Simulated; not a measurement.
# Ca6P: what a guessed cell relaxes into, part 2 of 3

Aim: relax a trial structure of Ca6P and see where it ends.

DFT PBE, scalar-relativistic, plane waves, PAW. Earlier steps stand in the parts before.

## Step 3: A loose first relaxation

File input.yaml:

```yaml
crystal:
  lattice:
    - [0.0, 4.41652381, 4.41652381]
    - [4.41652381, 0.0, 4.41652381]
    - [4.41652381, 4.41652381, 0.0]
  atoms:
    - { symbol: Ca, position: [0.5, 0.5, 0.0] }
    - { symbol: Ca, position: [0.5, 0.0, 0.5] }
    - { symbol: Ca, position: [0.0, 0.0, 0.5] }
    - { symbol: Ca, position: [0.0, 0.5, 0.0] }
    - { symbol: Ca, position: [0.0, 0.5, 0.5] }
    - { symbol: Ca, position: [0.5, 0.0, 0.0] }
    - { symbol: P, position: [0.0, 0.0, 0.0] }
basis:
  ecutwfc: 420
kpoints:
  mp_grid: { grid: [4, 4, 4] }
hamiltonian:
  xc: pbe
scf:
  occupations: { method: gaussian, width: 0.1 }
  lower_state_search: "off"
output:
  forces: true
  stress: true
  eigenvalues: true
relax:
  adjacent_minimum: "off"
  f_tol: 0.04
  max_steps: 70
  cell: { stress_tol: 0.4 }
```

Command:

```
> dft run input.yaml --threads 1 --pin off --max-ram 2048MiB --backend cpu --events-out ev --progress --plain --runs-dir out
```

What it wrote:

```text
Warning: RAYON_NUM_THREADS=1 ignored (pool sized by the plan → 1); use --threads N
Engine: dft, x86_64-unknown-linux-gnu
Pseudopotentials: kind: paw
Pseudopotential: Ca, paw, valence charge 10, recommended cutoff 420 eV (normal), Ca.paw
Pseudopotential: P, paw, valence charge 5, recommended cutoff 420 eV (normal), P.paw
Functional definition: PBE
  parameter kappa = 0.804
  parameter beta = 0.06672455060314922
  exchange = pbe_x(kappa = kappa, mu = beta*pi^2/3)
  correlation = pbe_c(beta = beta)
Crystal: 7 atoms, lattice volume = 172.295 Å³
Basis set: ecut = 420 eV, 3383 PW (Γ), exchange–correlation on 90×90×90 points (8 copies of the dense FFT grid, shifted against one another)
Bands: 40, of which v1, the nominal top of the filled ones, is band 33 counted from 1 (32 counted from 0)
Symmetry: 48 space group operations
Space group: Fm-3m (ITA 225), of the structure as read, at distance tolerance 5.6e-5 Å
k-points: 8 of 64
Non-local potential: Ca, projectors of the file, l = 0: 3, l = 1: 2, l = 2: 2
Non-local potential: P, projectors of the file, l = 0: 2, l = 1: 2, l = 2: 2
PAW form: soft (Blöchl's): semilocal exchange-correlation on the pseudo side does not see the compensation charge
PAW one-centre angular grid: Ca, 110 points (default); XC on 64 Gauss nodes
PAW one-centre angular grid: P, 110 points (default); XC on 64 Gauss nodes
Initial density: superposition of atomic densities (neutral atoms: chi_scale 0, normalization atom), corrected by the library's trained network
Initial wavefunctions: pseudopotential atomic-orbital guess
Functional: x = pbe(κ = 0.804, μ = 0.2195149727645171), c = pbe(β = 0.06672455060314922)
SCF iter   1: F=—  HF=-11653.872796 eV  |F-HF|=—  |Δ(HF+E_count)|=         —  Δρ=4.08e-3  dr2=5.37e-2  ethr=1.77e-3  ⟨swp⟩=12.6  Hψ=1749  notcnv=0
preconditioner: auto → Kerker (q_TF=auto, 2.319 Å⁻¹)  [metal: Δε(μ)=0.089 eV  Ē_g=3.881 eV  σ=0.100 eV  W_gap=0.40  n_scr=26 (ndim 8)  ℏωp=11.7 eV  f_vac=0.000  D(μ)=11.62/eV (n_scr^D=136)]
SCF iter   2: F=—  HF=-11653.871579 eV  |F-HF|=—  |Δ(HF+E_count)|=   1.22e-3  Δρ=2.76e-3  dr2=3.05e-2  ethr=8.26e-5  ⟨swp⟩=1.8  Hψ=412  notcnv=0
SCF iter   3: F=—  HF=-11653.866270 eV  |F-HF|=—  |Δ(HF+E_count)|=   5.31e-3  Δρ=5.57e-4  dr2=2.04e-3  ethr=4.70e-5  ⟨swp⟩=2.0  Hψ=386  notcnv=0
SCF iter   4: F=—  HF=-11653.865855 eV  |F-HF|=—  |Δ(HF+E_count)|=   4.16e-4  Δρ=2.40e-4  dr2=2.91e-4  ethr=3.13e-6  ⟨swp⟩=2.0  Hψ=390  notcnv=0
SCF iter   5: F=—  HF=-11653.865774 eV  |F-HF|=—  |Δ(HF+E_count)|=   8.09e-5  Δρ=9.55e-5  dr2=2.93e-5  ethr=4.48e-7  ⟨swp⟩=2.0  Hψ=394  notcnv=0
SCF iter   6: F=—  HF=-11653.865896 eV  |F-HF|=—  |Δ(HF+E_count)|=   1.22e-4  Δρ=2.18e-5  dr2=1.42e-6  ethr=4.50e-8  ⟨swp⟩=2.0  Hψ=365  notcnv=0
SCF iter   7: F=-11653.865896 eV  HF=-11653.865896 eV  |F-HF|=1.22e-8  |Δ(HF+E_count)|=   1.81e-7  Δρ=5.59e-6  dr2=9.15e-8  ethr=1.54e-10  ⟨swp⟩=8.5  Hψ=1566  notcnv=0
SCF 1 converged in 7 iterations: F = -11653.865896 eV  dr2 = 9.15e-8
relax step   1: F+E_penalty+E_count = -11653.86589573 eV  Δ(F+E_penalty+E_count) = +0.000e0 eV  max|allowed force component| = 3.286e-29 eV/Å  Δτ_max = 0.0000 Å  P = +13.212 GPa  Ω = 172.295 Å³  (7 SCF iters, dr2 threshold 1.00e-7 eV, accepted)
Crystal: 7 atoms, lattice volume = 198.741 Å³
Basis set: ecut = 420 eV, 3839 PW (Γ), exchange–correlation on 90×90×90 points (8 copies of the dense FFT grid, shifted against one another)
Initial density: handed on by an earlier stage of this run
Initial wavefunctions: those handed on with the density
iter 1 solved again at ethr=2.82e-4 eV; its pass at ethr=3.10e-3 eV (dr2=1.83e-1 eV) is discarded
SCF iter   1: F=—  HF=-11655.507745 eV  |F-HF|=—  |Δ(HF+E_count)|=         —  Δρ=5.46e-3  dr2=1.86e-1  ethr=2.82e-4  ⟨swp⟩=1.8  Hψ=1584  notcnv=0
preconditioner: auto → Kerker (q_TF=auto, 2.265 Å⁻¹)  [metal: Δε(μ)=0.035 eV  Ē_g=3.723 eV  σ=0.100 eV  W_gap=0.20  n_scr=50 (ndim 8)  ℏωp=10.9 eV  f_vac=0.000  D(μ)=12.57/eV (n_scr^D=136)]
SCF iter   2: F=—  HF=-11655.479991 eV  |F-HF|=—  |Δ(HF+E_count)|=   2.78e-2  Δρ=3.33e-3  dr2=7.01e-2  ethr=2.82e-4  ⟨swp⟩=2.0  Hψ=343  notcnv=0
SCF iter   3: F=—  HF=-11655.464284 eV  |F-HF|=—  |Δ(HF+E_count)|=   1.57e-2  Δρ=7.21e-4  dr2=4.03e-3  ethr=1.08e-4  ⟨swp⟩=2.0  Hψ=386  notcnv=0
SCF iter   4: F=—  HF=-11655.463355 eV  |F-HF|=—  |Δ(HF+E_count)|=   9.29e-4  Δρ=2.05e-4  dr2=3.30e-4  ethr=6.19e-6  ⟨swp⟩=2.0  Hψ=383  notcnv=0
SCF iter   5: F=—  HF=-11655.463415 eV  |F-HF|=—  |Δ(HF+E_count)|=   5.99e-5  Δρ=8.42e-5  dr2=3.94e-5  ethr=5.08e-7  ⟨swp⟩=2.0  Hψ=376  notcnv=0
SCF iter   6: F=—  HF=-11655.463409 eV  |F-HF|=—  |Δ(HF+E_count)|=   5.88e-6  Δρ=2.03e-5  dr2=1.29e-6  ethr=6.05e-8  ⟨swp⟩=2.1  Hψ=375  notcnv=0
SCF iter   7: F=-11655.463409 eV  HF=-11655.463409 eV  |F-HF|=1.24e-8  |Δ(HF+E_count)|=   2.37e-7  Δρ=6.02e-6  dr2=1.03e-7  ethr=1.08e-9  ⟨swp⟩=8.9  Hψ=1352  notcnv=0
SCF 2 converged in 7 iterations: F = -11655.463409 eV  dr2 = 1.03e-7
relax step   2: F+E_penalty+E_count = -11655.46340921 eV  Δ(F+E_penalty+E_count) = -1.598e0 eV  max|allowed force component| = 2.127e-29 eV/Å  Δτ_max = 0.0000 Å  P = +6.705 GPa  Ω = 198.741 Å³  energy of the carried Pulay correction = -1.252e-3 eV  (7 SCF iters, dr2 threshold 7.00e-7 eV, accepted)
Crystal: 7 atoms, lattice volume = 227.764 Å³
Basis set: ecut = 420 eV, 4477 PW (Γ), exchange–correlation on 90×90×90 points (8 copies of the dense FFT grid, shifted against one another)
iter 1 solved again at ethr=2.74e-4 eV; its pass at ethr=3.10e-3 eV (dr2=1.78e-1 eV) is discarded
SCF iter   1: F=—  HF=-11656.293288 eV  |F-HF|=—  |Δ(HF+E_count)|=         —  Δρ=4.80e-3  dr2=1.84e-1  ethr=2.74e-4  ⟨swp⟩=1.8  Hψ=1609  notcnv=0
preconditioner: auto → Kerker (q_TF=auto, 2.214 Å⁻¹)  [metal: Δε(μ)=0.014 eV  Ē_g=3.605 eV  σ=0.100 eV  W_gap=0.08  n_scr=50 (ndim 8)  ℏωp=10.1 eV  f_vac=0.000  D(μ)=12.35/eV (n_scr^D=112)]
SCF iter   2: F=—  HF=-11656.264286 eV  |F-HF|=—  |Δ(HF+E_count)|=   2.90e-2  Δρ=2.67e-3  dr2=5.65e-2  ethr=2.74e-4  ⟨swp⟩=2.0  Hψ=362  notcnv=0
SCF iter   3: F=—  HF=-11656.253206 eV  |F-HF|=—  |Δ(HF+E_count)|=   1.11e-2  Δρ=6.96e-4  dr2=3.14e-3  ethr=8.69e-5  ⟨swp⟩=2.0  Hψ=387  notcnv=0
SCF iter   4: F=—  HF=-11656.252595 eV  |F-HF|=—  |Δ(HF+E_count)|=   6.11e-4  Δρ=1.37e-4  dr2=1.26e-4  ethr=4.84e-6  ⟨swp⟩=2.2  Hψ=382  notcnv=0
SCF iter   5: F=—  HF=-11656.252738 eV  |F-HF|=—  |Δ(HF+E_count)|=   1.43e-4  Δρ=5.88e-5  dr2=2.65e-5  ethr=1.94e-7  ⟨swp⟩=2.2  Hψ=391  notcnv=0
SCF iter   6: F=—  HF=-11656.252735 eV  |F-HF|=—  |Δ(HF+E_count)|=   2.71e-6  Δρ=2.14e-5  dr2=2.39e-6  ethr=4.07e-8  ⟨swp⟩=2.0  Hψ=388  notcnv=0
SCF iter   7: F=-11656.252735 eV  HF=-11656.252735 eV  |F-HF|=1.67e-8  |Δ(HF+E_count)|=   2.72e-7  Δρ=5.16e-6  dr2=1.08e-7  ethr=1.08e-9  ⟨swp⟩=9.2  Hψ=1412  notcnv=0
SCF 3 converged in 7 iterations: F = -11656.252735 eV  dr2 = 1.08e-7
relax step   3: F+E_penalty+E_count = -11656.25273514 eV  Δ(F+E_penalty+E_count) = -7.893e-1 eV  max|allowed force component| = 2.194e-29 eV/Å  Δτ_max = 0.0000 Å  P = +2.363 GPa  Ω = 227.764 Å³  energy of the carried Pulay correction = -2.438e-3 eV  (7 SCF iters, dr2 threshold 7.00e-7 eV, accepted)
Crystal: 7 atoms, lattice volume = 247.378 Å³
Basis set: ecut = 420 eV, 4909 PW (Γ), exchange–correlation on 90×90×90 points (8 copies of the dense FFT grid, shifted against one another)
iter 1 solved again at ethr=1.21e-4 eV; its pass at ethr=3.10e-3 eV (dr2=7.86e-2 eV) is discarded
SCF iter   1: F=—  HF=-11656.429281 eV  |F-HF|=—  |Δ(HF+E_count)|=         —  Δρ=2.87e-3  dr2=8.11e-2  ethr=1.21e-4  ⟨swp⟩=1.8  Hψ=1615  notcnv=0
preconditioner: auto → Kerker (q_TF=auto, 2.183 Å⁻¹)  [metal: Δε(μ)=0.034 eV  Ē_g=3.441 eV  σ=0.100 eV  W_gap=0.19  n_scr=50 (ndim 8)  ℏωp=9.7 eV  f_vac=0.000  D(μ)=11.26/eV (n_scr^D=112)]
SCF iter   2: F=—  HF=-11656.416448 eV  |F-HF|=—  |Δ(HF+E_count)|=   1.28e-2  Δρ=1.50e-3  dr2=2.25e-2  ethr=1.21e-4  ⟨swp⟩=2.0  Hψ=360  notcnv=0
SCF iter   3: F=—  HF=-11656.411866 eV  |F-HF|=—  |Δ(HF+E_count)|=   4.58e-3  Δρ=4.68e-4  dr2=1.76e-3  ethr=3.47e-5  ⟨swp⟩=2.0  Hψ=383  notcnv=0
SCF iter   4: F=—  HF=-11656.411463 eV  |F-HF|=—  |Δ(HF+E_count)|=   4.03e-4  Δρ=8.01e-5  dr2=3.13e-5  ethr=2.70e-6  ⟨swp⟩=2.0  Hψ=381  notcnv=0
SCF iter   5: F=—  HF=-11656.411623 eV  |F-HF|=—  |Δ(HF+E_count)|=   1.60e-4  Δρ=2.46e-5  dr2=2.50e-6  ethr=4.82e-8  ⟨swp⟩=3.6  Hψ=610  notcnv=0
SCF iter   6: F=-11656.411623 eV  HF=-11656.411624 eV  |F-HF|=1.67e-7  |Δ(HF+E_count)|=   5.24e-7  Δρ=7.14e-6  dr2=3.04e-7  ethr=1.08e-9  ⟨swp⟩=8.9  Hψ=1546  notcnv=0
SCF 4 converged in 6 iterations: F = -11656.411623 eV  dr2 = 3.04e-7
relax step   4: F+E_penalty+E_count = -11656.41162345 eV  Δ(F+E_penalty+E_count) = -1.589e-1 eV  max|allowed force component| = 2.219e-29 eV/Å  Δτ_max = 0.0000 Å  P = +0.336 GPa  Ω = 247.378 Å³  energy of the carried Pulay correction = -3.148e-3 eV  (6 SCF iters, dr2 threshold 7.00e-7 eV, accepted)
Basis set: ecut = 420 eV, 4909 PW (Γ), exchange–correlation on 96×96×96 points (8 copies of the dense FFT grid, shifted against one another)
Initial wavefunctions: pseudopotential atomic-orbital guess (no wavefunctions were taken with the density)
iter 1 solved again at ethr=7.63e-7 eV; its pass at ethr=3.10e-3 eV (dr2=4.96e-4 eV) is discarded
SCF iter   1: F=—  HF=-11656.440606 eV  |F-HF|=—  |Δ(HF+E_count)|=         —  Δρ=3.35e-4  dr2=4.01e-5  ethr=7.63e-7  ⟨swp⟩=5.1  Hψ=2664  notcnv=0
preconditioner: auto → Kerker (q_TF=auto, 2.183 Å⁻¹)  [metal: Δε(μ)=0.055 eV  Ē_g=3.377 eV  σ=0.100 eV  W_gap=0.30  n_scr=50 (ndim 8)  ℏωp=9.7 eV  f_vac=0.000  D(μ)=10.63/eV (n_scr^D=88)]
SCF iter   2: F=—  HF=-11656.440708 eV  |F-HF|=—  |Δ(HF+E_count)|=   1.02e-4  Δρ=1.73e-4  dr2=9.60e-6  ethr=6.17e-8  ⟨swp⟩=3.0  Hψ=631  notcnv=0
SCF iter   3: F=—  HF=-11656.440745 eV  |F-HF|=—  |Δ(HF+E_count)|=   3.67e-5  Δρ=1.87e-5  dr2=1.99e-7  ethr=1.48e-8  ⟨swp⟩=2.0  Hψ=583  notcnv=0
SCF iter   4: F=—  HF=-11656.440562 eV  |F-HF|=—  |Δ(HF+E_count)|=   1.83e-4  Δρ=1.71e-6  dr2=7.40e-9  ethr=3.06e-10  ⟨swp⟩=2.2  Hψ=423  notcnv=0
SCF iter   5: F=-11656.440562 eV  HF=-11656.440562 eV  |F-HF|=1.53e-10  |Δ(HF+E_count)|=   1.61e-9  Δρ=4.39e-7  dr2=8.63e-10  ethr=6.89e-12  ⟨swp⟩=6.8  Hψ=1131  notcnv=0
SCF 5 converged in 5 iterations: F = -11656.440562 eV  dr2 = 8.63e-10
relax step   5: F+E_penalty+E_count = -11656.44056203 eV  Δ(F+E_penalty+E_count) = -2.894e-2 eV  max|allowed force component| = 2.630e-29 eV/Å  Δτ_max = 0.0000 Å  P = +0.537 GPa  Ω = 247.378 Å³  stress off target by 5.37e-1 GPa  SCF on the basis re-selected at this cell (its energy is not comparable with the rows above)  (5 SCF iters)
basis re-selected at this cell: Δ(F+E_penalty+E_count) = -2.894e-2 eV, ΔP = +0.201 GPa vs the last step (what re-selecting the basis moved, of the pressure what is left beyond the Pulay correction that the steps carried, after the strain that the cell walked since its last selection, with what the two solves' SCF thresholds leave and, on support functions, any second-order correction that the steps lacked; it is no measure of the basis error at this ecutwfc). The dense FFT grid was sized anew with the basis: this SCF ran on 48×48×48 points, the steps before it on 45×45×45, so part of this shift can come from that change (see relax.cell in the input reference). This SCF's stress stands 5.37e-1 GPa from its target on what of the cell is left free (relax.cell.stress_tol is 4.00e-1 GPa) and its largest allowed force component is 2.63e-29 eV/Å (relax.f_tol is 4.00e-2 eV/Å): not within both, so this SCF does not close the relaxation
Crystal: 7 atoms, lattice volume = 253.119 Å³
Basis set: ecut = 420 eV, 4957 PW (Γ), exchange–correlation on 96×96×96 points (8 copies of the dense FFT grid, shifted against one another)
iter 1 solved again at ethr=8.53e-6 eV; its pass at ethr=3.10e-3 eV (dr2=5.54e-3 eV) is discarded
SCF iter   1: F=—  HF=-11656.452909 eV  |F-HF|=—  |Δ(HF+E_count)|=         —  Δρ=7.78e-4  dr2=6.41e-3  ethr=8.53e-6  ⟨swp⟩=2.4  Hψ=1601  notcnv=0
preconditioner: auto → Kerker (q_TF=auto, 2.175 Å⁻¹)  [metal: Δε(μ)=0.071 eV  Ē_g=3.366 eV  σ=0.100 eV  W_gap=0.38  n_scr=58 (ndim 8)  ℏωp=9.6 eV  f_vac=0.000  D(μ)=10.57/eV (n_scr^D=88)]
SCF iter   2: F=—  HF=-11656.451910 eV  |F-HF|=—  |Δ(HF+E_count)|=   9.99e-4  Δρ=3.99e-4  dr2=1.72e-3  ethr=8.53e-6  ⟨swp⟩=2.0  Hψ=365  notcnv=0
SCF iter   3: F=—  HF=-11656.451556 eV  |F-HF|=—  |Δ(HF+E_count)|=   3.54e-4  Δρ=1.34e-4  dr2=1.56e-4  ethr=2.64e-6  ⟨swp⟩=2.0  Hψ=379  notcnv=0
SCF iter   4: F=—  HF=-11656.451317 eV  |F-HF|=—  |Δ(HF+E_count)|=   2.39e-4  Δρ=2.47e-5  dr2=3.35e-6  ethr=2.40e-7  ⟨swp⟩=2.4  Hψ=387  notcnv=0
SCF iter   5: F=-11656.451317 eV  HF=-11656.451317 eV  |F-HF|=3.62e-8  |Δ(HF+E_count)|=   3.06e-8  Δρ=7.03e-6  dr2=2.60e-7  ethr=1.08e-9  ⟨swp⟩=8.8  Hψ=1524  notcnv=0
SCF 6 converged in 5 iterations: F = -11656.451317 eV  dr2 = 2.60e-7
relax step   6: F+E_penalty+E_count = -11656.45131661 eV  Δ(F+E_penalty+E_count) = -1.075e-2 eV  max|allowed force component| = 2.104e-29 eV/Å  Δτ_max = 0.0000 Å  P = +0.085 GPa  Ω = 253.119 Å³  energy of the carried Pulay correction = -2.633e-4 eV  (5 SCF iters, dr2 threshold 7.00e-7 eV, accepted)
iter 1 solved again at ethr=5.55e-7 eV; its pass at ethr=3.10e-3 eV (dr2=3.61e-4 eV) is discarded
SCF iter   1: F=—  HF=-11656.451741 eV  |F-HF|=—  |Δ(HF+E_count)|=         —  Δρ=2.34e-5  dr2=3.92e-7  ethr=5.55e-7  ⟨swp⟩=5.2  Hψ=2693  notcnv=0
eigensolver tolerance schedule: the retry pair's looser diagonalisation over-reported the residual by 918.69 of it (diagonalisation noise at 0.20 of the residual, at the tolerance the schedule requests for it); recorded, not acted on — ethr = c·dr2/N_el stays at c = 1.0e-1
preconditioner: auto → Kerker (q_TF=auto, 2.175 Å⁻¹)  [metal: Δε(μ)=0.073 eV  Ē_g=3.348 eV  σ=0.100 eV  W_gap=0.39  n_scr=58 (ndim 8)  ℏωp=9.6 eV  f_vac=0.000  D(μ)=10.39/eV (n_scr^D=64)]
SCF iter   2: F=—  HF=-11656.451567 eV  |F-HF|=—  |Δ(HF+E_count)|=   1.75e-4  Δρ=1.25e-5  dr2=1.81e-7  ethr=6.03e-10  ⟨swp⟩=3.4  Hψ=635  notcnv=0
SCF iter   3: F=—  HF=-11656.451567 eV  |F-HF|=—  |Δ(HF+E_count)|=   2.23e-7  Δρ=1.89e-6  dr2=1.45e-8  ethr=2.79e-10  ⟨swp⟩=2.4  Hψ=455  notcnv=0
SCF iter   4: F=-11656.451567 eV  HF=-11656.451567 eV  |F-HF|=1.24e-9  |Δ(HF+E_count)|=   1.99e-9  Δρ=6.13e-7  dr2=1.91e-9  ethr=6.89e-12  ⟨swp⟩=6.4  Hψ=1293  notcnv=0
SCF 7 converged in 4 iterations: F = -11656.451567 eV  dr2 = 1.91e-9
relax step   7: F+E_penalty+E_count = -11656.45156696 eV  Δ(F+E_penalty+E_count) = -2.504e-4 eV  max|allowed force component| = 1.665e-29 eV/Å  Δτ_max = 0.0000 Å  P = +0.084 GPa  Ω = 253.119 Å³  stress off target by 8.44e-2 GPa  SCF on the basis re-selected at this cell (its energy is not comparable with the rows above)  (4 SCF iters)
basis re-selected at this cell: Δ(F+E_penalty+E_count) = -2.504e-4 eV, ΔP = -0.001 GPa vs the last step (what re-selecting the basis moved, of the pressure what is left beyond the Pulay correction that the steps carried, after the strain that the cell walked since its last selection, with what the two solves' SCF thresholds leave and, on support functions, any second-order correction that the steps lacked; it is no measure of the basis error at this ecutwfc). This SCF's stress stands 8.44e-2 GPa from its target on what of the cell is left free (relax.cell.stress_tol is 4.00e-1 GPa) and its largest allowed force component is 1.67e-29 eV/Å (relax.f_tol is 4.00e-2 eV/Å): within both
SCF converged after 4 iterations
Free energy (F): -11656.451567 eV
Harris-Foulkes:  -11656.451567 eV  (|F-HF|=1.24e-9)
Internal energy: -11656.399616 eV  (E = F + TS)
E sigma→0 (E₀):  -11656.425591 eV
Entropy (-TS):   -0.051951 eV (-7.422 meV/atom)
Fermi energy:    5.639029 eV
--- Per-component energies (eV) ---
  E_band       = -1008.667449
  E_kinetic    = 1726.811675
  E_local      = -5173.541139  (includes V_loc(G=0)·N_el)
  E_nonlocal   = 416.508160
  E_hartree    = 1747.741544
  E_xc         = -878.415707
  E_vxc        = -1079.252037  (∫ρ·V_xc dr)
  E_paw        = -5719.037062  (= ΣΔE_a)
  E_vpaw       = -394.678462  (= ΣTr[D̂ρ^β])
  E_aug_tail   = -0.000033  (compensation charges beyond the density's cutoff)
  E_ewald      = -3776.467054
  E_smearing   = -0.051951  (= −TS)
  E_closure    = -0.000000  (closes the sum)
  Σ components = -11656.451567   (vs F -11656.451567, Δ=0.00e0)
--- Forces (eV/Å), atoms counted from 1 ---
  atom   1  Ca     0.00000000    -0.00000000    -0.00000000
  atom   2  Ca     0.00000000    -0.00000000     0.00000000
  atom   3  Ca     0.00000000    -0.00000000    -0.00000000
  atom   4  Ca     0.00000000    -0.00000000     0.00000000
  atom   5  Ca     0.00000000    -0.00000000     0.00000000
  atom   6  Ca     0.00000000    -0.00000000    -0.00000000
  atom   7  P     -0.00000000    -0.00000000     0.00000000
  max |Σ_I F_I| component: 9.44e-29 eV/Å
--- Stress (GPa, compression-positive) ---
        0.084398      -0.000000      -0.000000
       -0.000000       0.084398      -0.000000
       -0.000000      -0.000000       0.084398
  P = ⅓ Tr σ = 0.0844 GPa (0.844 kbar)
--- Band table (eV; the first three rows and the last of 8) ---
  k-point 0: bands = ["-36.3716", "-36.3396", "-36.3396", "-36.3396", "-36.3240", "-36.3240", "-17.5328", "-17.4781", "-17.4781", "-17.4781", "-17.4713", "-17.4713", "-17.4713", "-17.3466", "-17.3466", "-17.3466", "-17.2668", "-17.2668", "-17.2668", "-17.2284", "-17.2284", "-17.2284", "-17.2155", "-17.2155", "-3.7686", "2.2196", "3.5620", "3.5620", "3.5620", "4.9307", "4.9307", "4.9307", "5.0007", "5.6877", "5.6877", "5.7382", "6.3480", "6.3480", "6.3480", "7.0432"]
  k-point 1: bands = ["-36.3670", "-36.3443", "-36.3373", "-36.3373", "-36.3263", "-36.3263", "-17.5082", "-17.4794", "-17.4580", "-17.4580", "-17.4548", "-17.4484", "-17.4484", "-17.3569", "-17.3569", "-17.3352", "-17.2871", "-17.2871", "-17.2783", "-17.2709", "-17.2314", "-17.2314", "-17.2264", "-17.2264", "-3.7327", "2.2281", "3.3849", "3.3914", "3.3914", "4.7421", "5.0863", "5.2314", "5.2314", "5.8370", "5.8370", "6.0121", "6.3768", "6.4717", "6.4717", "6.8938"]
  k-point 2: bands = ["-36.3557", "-36.3557", "-36.3318", "-36.3318", "-36.3318", "-36.3318", "-17.4894", "-17.4856", "-17.4281", "-17.4281", "-17.4220", "-17.4220", "-17.3721", "-17.3687", "-17.3498", "-17.3498", "-17.3429", "-17.3429", "-17.3115", "-17.3022", "-17.2336", "-17.2336", "-17.2333", "-17.2333", "-3.6958", "2.1815", "3.2628", "3.2628", "3.3860", "4.4724", "5.1952", "5.3951", "5.3951", "5.9745", "6.3005", "6.3005", "6.5204", "6.5204", "6.6256", "6.8777"]
  k-point 7: bands = ["-36.3510", "-36.3510", "-36.3398", "-36.3398", "-36.3286", "-36.3286", "-17.4474", "-17.4428", "-17.4305", "-17.4305", "-17.4097", "-17.4036", "-17.3733", "-17.3698", "-17.3674", "-17.3674", "-17.3497", "-17.3497", "-17.2985", "-17.2921", "-17.2797", "-17.2769", "-17.2318", "-17.2318", "-3.6716", "2.5259", "2.5259", "2.8863", "4.4552", "4.4552", "4.6263", "4.9841", "6.1027", "6.1027", "6.6117", "6.6139", "6.7071", "6.7071", "6.7944", "6.9540"]
--- Relaxed structure (5 steps of the walk, 5 accepted, 2 SCFs on fresh bases) ---
  F+E_penalty+E_count = -11656.45156696 eV   max|allowed force component| = 1.665e-29 eV/Å   (the final SCF, on the basis selected at the relaxed cell)
  cell:  # Å, volume = 253.1187 Å³
    - [-3.4871452350129174e-34, 5.020705372955492, 5.020705372955492]
    - [5.020705372955492, -5.429755822554361e-34, 5.020705372955492]
    - [5.020705372955492, 5.020705372955492, -8.502902079894513e-34]
  atoms:
    - { symbol: Ca, position: [0.5, 0.5, 0.0] }
    - { symbol: Ca, position: [0.5, 0.0, 0.5] }
    - { symbol: Ca, position: [-4.324766759995011e-35, -4.324766759995011e-35, 0.5] }
    - { symbol: Ca, position: [0.0, 0.5, 0.0] }
    - { symbol: Ca, position: [0.0, 0.5, 0.5] }
    - { symbol: Ca, position: [0.5, 0.0, 0.0] }
    - { symbol: P, position: [4.8263366875056915e-36, -9.36877121682134e-36, -6.367519831489676e-36] }
```

Run time: 30 s. Hardware: 1 thread of Intel Xeon Platinum 8488C (Sapphire Rapids), shared host; peak memory 0.51 GiB.

Step by step:

```csv
step,energy from step 1 (eV/cell),largest force component (eV/Å),pressure (GPa),volume (Å³)
1,0.0000,0.0000,13.21,172.29
2,-1.5975,0.0000,6.70,198.74
3,-2.3868,0.0000,2.36,227.76
4,-2.5457,0.0000,0.34,247.38
5,-2.5747,0.0000,0.54,247.38
6,-2.5854,0.0000,0.09,253.12
7,-2.5857,0.0000,0.08,253.12
```

Step 1 is the start. Steps 5, 7 each repeat the geometry before them on a plane-wave basis chosen anew, so the energy can jump there without any move.

Lengths and angles in the start's conventional setting:

|  | before | after | change |
| --- | --- | --- | --- |
| a (Å) | 8.833 | 10.041 | +13.7 % |
| b (Å) | 8.833 | 10.041 | +13.7 % |
| c (Å) | 8.833 | 10.041 | +13.7 % |
| volume (Å³/atom) | 24.61 | 36.16 | +46.9 % |
| shortest distance (Å) | 3.123 | 3.550 | +13.7 % |
| space group (0.01 Å) | Fm-3m | Fm-3m | same |

The run keeps the 48 symmetry operations of the start, so it could not have lowered the symmetry.

(Part 2 of 3 ends here.)
